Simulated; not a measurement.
# Excited configurations of B⁺

How tightly is the outer electron of B⁺ held in higher orbitals? Ground state, ion and excited configurations are run in turn.

Program: a radial shooting solver on a logarithmic mesh, Libxc functionals. Level of theory: non-relativistic Kohn-Sham, PBEsol, spin-polarised, spherical densities, point nucleus; open shells are filled with parallel spins first. These are calculated values, not measurements, unless marked.

## Step 1: What is computed

- element: boron (Z = 5)
- charge: +1
- electrons: 4
- configuration: [He] 2s2

The outer shells:

B⁺
```
[He] core
2s [↑↓]
```

## Step 2: Ground configuration: [He] 2s2

Settings of this run:

```text
Z 5
configuration [He] 2s2
relativity non-relativistic
functional pbe_sol,pbe_sol
spin polarised
nucleus point
```

## Step 3: The ion: [He] 2s1

Settings of this run:

```text
Z 5
configuration [He] 2s1
relativity non-relativistic
functional pbe_sol,pbe_sol
spin polarised
nucleus point
```

## Step 4: Outer electron in 2p: [He] 2s1 2p1

Settings of this run:

```text
Z 5
configuration [He] 2s1 2p1
relativity non-relativistic
functional pbe_sol,pbe_sol
spin polarised
nucleus point
```

## Step 5: Outer electron in 4f: [He] 2s1 4f1

Settings of this run:

```text
Z 5
configuration [He] 2s1 4f1
relativity non-relativistic
functional pbe_sol,pbe_sol
spin polarised
nucleus point
```

## Step 6: Outer electron in 5d: [He] 2s1 5d1

Settings of this run:

```text
Z 5
configuration [He] 2s1 5d1
relativity non-relativistic
functional pbe_sol,pbe_sol
spin polarised
nucleus point
```

## Step 7: Outer electron in 6p: [He] 2s1 6p1

Settings of this run:

```text
Z 5
configuration [He] 2s1 6p1
relativity non-relativistic
functional pbe_sol,pbe_sol
spin polarised
nucleus point
```

## Step 8: Outer electron in 6d: [He] 2s1 6d1

Settings of this run:

```text
Z 5
configuration [He] 2s1 6d1
relativity non-relativistic
functional pbe_sol,pbe_sol
spin polarised
nucleus point
```

## Step 9: Outer electron in 7s: [He] 2s1 7s1

Settings of this run:

```text
Z 5
configuration [He] 2s1 7s1
relativity non-relativistic
functional pbe_sol,pbe_sol
spin polarised
nucleus point
```

## Step 10: Outer electron in 7f: [He] 2s1 7f1

Settings of this run:

```text
Z 5
configuration [He] 2s1 7f1
relativity non-relativistic
functional pbe_sol,pbe_sol
spin polarised
nucleus point
```

What does the calculation give? Wanted: for each run, outer orbital; excitation; binding; n*; quantum defect; <r>.

As calculated:

```
outer orbital  excitation (eV)  binding (eV)     n*  quantum defect  <r> (bohr)
           2p            4.136        20.279  1.638           0.362       1.799
           4f           20.872         3.542  3.920           0.080       8.725
           5d           21.849         2.565  4.606           0.394       15.27
           6p           22.531         1.884  5.375           0.625       22.46
           6d           22.619         1.796  5.505           0.495       22.62
           7s           22.949         1.466  6.094           0.906       29.61
           7f           23.147         1.268  6.553           0.447       31.45
```

In words: Binding is E(ion) − E, and n* = 2/√(2·binding) in atomic units. The Δ-SCF energy to the ion that was run is 24.414 eV (NIST's first ionisation energy, to the ion's ground state: 25.155 eV, measured). Mean quantum defects: p 0.49, f 0.26, d 0.44, s 0.91. They fall with l, since high-l orbitals stay out of the core. Self-interaction in the functional shifts them, so they are the method's values and not measured ones.

**Sources of the measured values.**

NIST reports: ionisation energy of B⁺ 25.1548 eV.

Time and hardware: 9 timed runs behind this took 0.07 to 0.16 s of wall time each (median 0.12 s), on one thread (processor not recorded).
